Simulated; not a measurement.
**TaN (quintet): correlated methods under varied settings**

Aim: run TaN (quintet) at one geometry under a spread of methods and options, and see what each costs and gives.

Program: an electronic-structure code, Gaussian basis. Level of theory: the settings change from run to run. These are calculated values, not measurements.

19 further runs of the same task are left out: 5 for a known fault of the program, 4 that didn't finish, 10 set aside as unsound or not needed.

### 1 The system

The geometry is a PBE0/def2-TZVP stationary point (not a proven minimum). No spin-orbit coupling is included. Elements past krypton take def2 core potentials.

2 atoms, charge 0, spin multiplicity 5.

Atoms are counted from 1 here; the program's logs count them from 0.

Bond lengths: Ta1–N2 1.820 Å.

### 2 MP2 on UHF/def2-SVP

Input file in.yaml:

```yaml
crystal:
  periodic: [false, false, false]
  atoms:
    - {symbol: Ta, position_ang: [0.000000, 0.000000, 0.000000]}
    - {symbol: N, position_ang: [0.000000, 0.000000, 1.819600]}
basis:
  gaussian: {orbitals: def2-SVP}
magnetization: {spin_polarized: true, initial_magnetization: 4}
correlation: {method: mp2, electrons: outside_noble_gas}
scf: {lower_state_search: full}
```

On the command line:

```console
$ dft run in.yaml --threads 1 --pin off --events-out ev --progress --plain --max-ram 2393MiB
```

The program printed (excerpt; [...] marks lines left out):

```text
Functional definition: HF
  name "HF"
  cite "Fock, Z. Phys. 61, 126 (1930) doi:10.1007/BF01340294"
  parent pbe
[...]
457 factors; integrals over basis functions are off by at most 8.5e-4 eV
[...]
mean field -3010.61633793 eV, -110.6381097500 hartree, gradient 1.4e-6 eV, S^2 6.068003; 33 other end points of the search recorded, 0 dependent functions left out
5 core orbitals not correlated: weight in the atoms' cores, before any rotation towards them, 0.986 or more for the frozen orbitals, at most 0.010 for the correlated occupied ones
reference -3010.61633793 eV, -110.6381097500 hartree; 7, 3 occupied and 34, 38 virtual orbitals, 457 factors
second order -6.10018870 eV of doubles, -0.00000000 eV of singles
Total energy: -3016.71652663 eV, -110.8622875498 hartree
```

Run time: 3.4 s. Hardware: 1 thread of Arm Neoverse V2, shared host.

From the report: ⟨S²⟩ of the determinant 6.068 (pure quintet: 6.00).

### 3 NEVPT2(4,5)/def2-SVP

Input file in.yaml:

```yaml
crystal:
  periodic: [false, false, false]
  atoms:
    - {symbol: Ta, position_ang: [0.000000, 0.000000, 0.000000]}
    - {symbol: N, position_ang: [0.000000, 0.000000, 1.819600]}
basis:
  gaussian: {orbitals: def2-SVP}
magnetization: {spin_polarized: false, initial_magnetization: 4}
correlation: {method: sc_nevpt2, electrons: outside_noble_gas, active_space: {window: {electrons: 4, orbitals: 5}}}
```

Same command.

The program printed (excerpt; [...] marks lines left out):

```text
Functional definition: HF
  name "HF"
  cite "Fock, Z. Phys. 61, 126 (1930) doi:10.1007/BF01340294"
  parent pbe
[...]
457 factors; integrals over basis functions are off by at most 8.5e-4 eV
[...]
mean field -3010.42597235 eV, -110.6311139437 hartree, gradient 1.2e-6 eV, S^2 6.000000; 23 other end points of the search recorded, 0 dependent functions left out
reference -3010.42597235 eV, -110.6311139437 hartree; 12, 8 occupied and 34, 38 virtual orbitals, 457 factors
state -3010.42597235 eV, -110.6311139437 hartree
state -3010.42597235 eV, -110.6311139437 hartree; corrected -3016.62668874 eV, -110.8589860682 hartree
state -3008.75896294 eV, -110.5698524780 hartree
state -3008.75896294 eV, -110.5698524780 hartree; corrected -3013.62387559 eV, -110.7486347203 hartree
state -3010.42597235 eV, -110.6311139437 hartree; corrected -3016.62668874 eV, -110.8589860682 hartree
WARN: 1 active orbitals are nearly empty or full. The corrections depend on them more than the energy does, and are more stable in an active space without them
Total energy: -3016.62668874 eV, -110.8589860682 hartree
```

Run time: 6.5 s. Hardware: 1 thread of Arm Neoverse V2, shared host.

From the report: 2 determinants; active occupations 1.00, 1.00, 1.00, 1.00, 0.00. The report marks this result as in doubt.

### 4 BCCD on UHF/def2-SVP

Input file in.yaml:

```yaml
crystal:
  periodic: [false, false, false]
  atoms:
    - {symbol: Ta, position_ang: [0.000000, 0.000000, 0.000000]}
    - {symbol: N, position_ang: [0.000000, 0.000000, 1.819600]}
basis:
  gaussian: {orbitals: def2-SVP}
magnetization: {spin_polarized: true, initial_magnetization: 4}
correlation: {method: bccd, electrons: outside_noble_gas}
scf: {lower_state_search: light}
```

The command is unchanged.

The program printed (excerpt; [...] marks lines left out):

```text
Functional definition: HF
  name "HF"
  cite "Fock, Z. Phys. 61, 126 (1930) doi:10.1007/BF01340294"
  parent pbe
[...]
457 factors; integrals over basis functions are off by at most 8.5e-4 eV
[...]
mean field -3010.61633793 eV, -110.6381097500 hartree, gradient 1.4e-6 eV, S^2 6.068003; 43 other end points of the search recorded, 0 dependent functions left out
determinant -3010.61633793 eV, -110.6381097500 hartree, with singles and doubles -3016.94945239 eV, -110.8708474137 hartree
determinant -3010.36726454 eV, -110.6289564717 hartree, with singles and doubles -3016.80195820 eV, -110.8654271020 hartree
determinant -3009.75059937 eV, -110.6062944445 hartree, with singles and doubles -3015.92267392 eV, -110.8331140008 hartree
determinant -3009.74956485 eV, -110.6062564266 hartree, with singles and doubles -3015.90892538 eV, -110.8326087511 hartree
[...]
determinant -3007.28073393 eV, -110.5155285639 hartree, with singles and doubles -3012.42394197 eV, -110.7045379732 hartree
determinant -3010.61633793 eV, -110.6381097500 hartree, with singles and doubles -3016.96027899 eV, -110.8712452837 hartree
determinant -3010.36726454 eV, -110.6289564717 hartree, with singles and doubles -3016.81258285 eV, -110.8658175506 hartree
5 core orbitals not correlated: weight in the atoms' cores, before any rotation towards them, 0.986 or more for the frozen orbitals, at most 0.010 for the correlated occupied ones
reference -3010.61633793 eV, -110.6381097500 hartree; 7, 3 occupied and 34, 38 virtual orbitals, 457 factors
second order -6.10018870 eV of doubles, -0.00000000 eV of singles
cycle   1  -6.22890881 eV  change    1.2e-1 eV  update   4.1e-2
[...]
cycle  13  -6.26830158 eV  change    1.3e-6 eV  update   5.8e-6
WARN: the results are in doubt because among natural orbitals full CI differs from the method by -0.193 eV
Total energy: -3016.88463951 eV, -110.8684655842 hartree
In doubt: among natural orbitals full CI differs from the method by -0.193 eV
```

It took 15 s on 1 thread of Arm Neoverse V2, shared host.

From the report: ⟨S²⟩ of the determinant 6.068 (pure quintet: 6.00); correlation -6.2683 eV; largest double amplitude 0.09. Mind the lines of doubt at the end of the log.

### 5 BCCD on ROHF/def2-SVP

Input file in.yaml:

```yaml
crystal:
  periodic: [false, false, false]
  atoms:
    - {symbol: Ta, position_ang: [0.000000, 0.000000, 0.000000]}
    - {symbol: N, position_ang: [0.000000, 0.000000, 1.819600]}
basis:
  gaussian: {orbitals: def2-SVP}
magnetization: {spin_polarized: false, initial_magnetization: 4}
correlation: {method: bccd, electrons: valence}
output: {forces: true}
```

Same command.

The program printed (excerpt; [...] marks lines left out):

```text
Functional definition: HF
  name "HF"
  cite "Fock, Z. Phys. 61, 126 (1930) doi:10.1007/BF01340294"
  parent pbe
[...]
457 factors; integrals over basis functions are off by at most 8.5e-4 eV
[...]
mean field -3010.42597235 eV, -110.6311139437 hartree, gradient 1.2e-6 eV, S^2 6.000000; 44 other end points of the search recorded, 0 dependent functions left out
[...]
determinant -3010.42597235 eV, -110.6311139437 hartree, with singles and doubles -3020.20333688 eV, -110.9904254630 hartree
determinant -3010.10494500 eV, -110.6193164064 hartree, with singles and doubles -3020.04240637 eV, -110.9845113758 hartree
determinant -3009.55916925 eV, -110.5992595173 hartree, with singles and doubles -3019.11551004 eV, -110.9504485641 hartree
determinant -3009.55846690 eV, -110.5992337068 hartree, with singles and doubles -3019.10561136 eV, -110.9500847942 hartree
[...]
determinant -3010.42597235 eV, -110.6311139437 hartree, with singles and doubles -3020.20965602 eV, -110.9906576871 hartree
determinant -3010.10494500 eV, -110.6193164064 hartree, with singles and doubles -3020.04982051 eV, -110.9847838406 hartree
1 core orbitals not correlated: weight in the atoms' cores, before any rotation towards them, 1.000 or more for the frozen orbitals, at most 0.000 for the correlated occupied ones
reference -3010.42597235 eV, -110.6311139437 hartree; 11, 7 occupied and 34, 38 virtual orbitals, 457 factors
second order -9.71367325 eV of doubles, -0.11367466 eV of singles
cycle   1  -9.65561196 eV  change    1.3e-1 eV  update   4.5e-2
[...]
cycle  19  -9.70417338 eV  change    2.4e-8 eV  update   1.4e-7
[...]
Total energy: -3020.13014572 eV, -110.9877357376 hartree
Atom 0 at     0.000000     0.000000     0.000000 Å, force     0.000000    -0.000000    -0.196417 eV/Å
Atom 1 at     0.000000     0.000000     1.819600 Å, force     0.000000     0.000000     0.196417 eV/Å
Dipole moment:    -0.000000     0.000000    -0.941455 e Å
```

Wall time 30 s (1 thread of Arm Neoverse V2, shared host).

From the report: correlation -9.7042 eV; largest double amplitude 0.09.

### 6 BCCD/def2-SVP

Changes to in.yaml since step 5:

```diff
@@ -8,2 +8,3 @@
 magnetization: {spin_polarized: false, initial_magnetization: 4}
+hamiltonian: {xc: {name: r2SCAN}}
 correlation: {method: bccd, electrons: valence}
```

Launched as before.

The program printed (excerpt; [...] marks lines left out):

```text
Functional definition: r2SCAN
  name "r2SCAN"
  cite "Furness, Kaplan, Ning, Perdew & Sun, J. Phys. Chem. Lett. 11, 8208 (2020) doi:10.1021/acs.jpclett.0c02405"
  cite "Furness, Kaplan, Ning, Perdew & Sun, J. Phys. Chem. Lett. 11, 9248 (2020) doi:10.1021/acs.jpclett.0c03077"
  parent r2scan
[...]
457 factors; integrals over basis functions are off by at most 8.5e-4 eV
[...]
mean field -3034.57718684 eV, -111.5186547060 hartree, gradient 1.7e-6 eV, S^2 6.000000; 16 other end points of the search recorded, 0 dependent functions left out
[...]
1 core orbitals not correlated: weight in the atoms' cores, before any rotation towards them, 1.000 or more for the frozen orbitals, at most 0.000 for the correlated occupied ones
reference -3009.89354710 eV, -110.6115476768 hartree; 11, 7 occupied and 34, 38 virtual orbitals, 457 factors
second order -10.69876539 eV of doubles, -0.58769584 eV of singles
cycle   1  -9.06318202 eV  change     2.2e0 eV  update   2.5e-1
[...]
cycle  24  -10.22758115 eV  change    1.2e-7 eV  update   6.4e-8
[...]
Total energy: -3020.12112825 eV, -110.9874043515 hartree
Atom 0 at     0.000000     0.000000     0.000000 Å, force     0.000000    -0.000000    -0.196978 eV/Å
Atom 1 at     0.000000     0.000000     1.819600 Å, force    -0.000000    -0.000000     0.196978 eV/Å
Dipole moment:    -0.000000    -0.000000    -0.941442 e Å
```

Run time: 37 s. Hardware: 1 thread of Arm Neoverse V2, shared host; peak memory 0.29 GiB.

From the report: correlation -10.2276 eV; largest double amplitude 0.09.

### 7 All runs side by side

 † marks a result that the program doubts.

```
                             level         correlated  functions  energy (eV)   time
               MP2 on UHF/def2-SVP  outside noble gas         46   -3016.7165  3.4 s
            NEVPT2(4,5)/def2-SVP †  outside noble gas         46   -3016.6267  6.5 s
            BCCD on UHF/def2-SVP †  outside noble gas         46   -3016.8846   15 s
             BCCD on ROHF/def2-SVP            valence         46   -3020.1301   30 s
BCCD/def2-SVP (on r2SCAN orbitals)            valence         46   -3020.1211   37 s
```

### 8 Outcome

| quantity | value |
| --- | --- |
| runs | 5 |
| quickest | MP2 on UHF/def2-SVP, 3.4 s |
| slowest | BCCD/def2-SVP (on r2SCAN orbitals), 37 s |

In words: Total energies in different bases, with other cores or another treatment of relativity can't be set against each other. BCCD/def2-SVP (on r2SCAN orbitals) took 11 times as long as MP2 on UHF/def2-SVP; the jobs differ in more than the method.
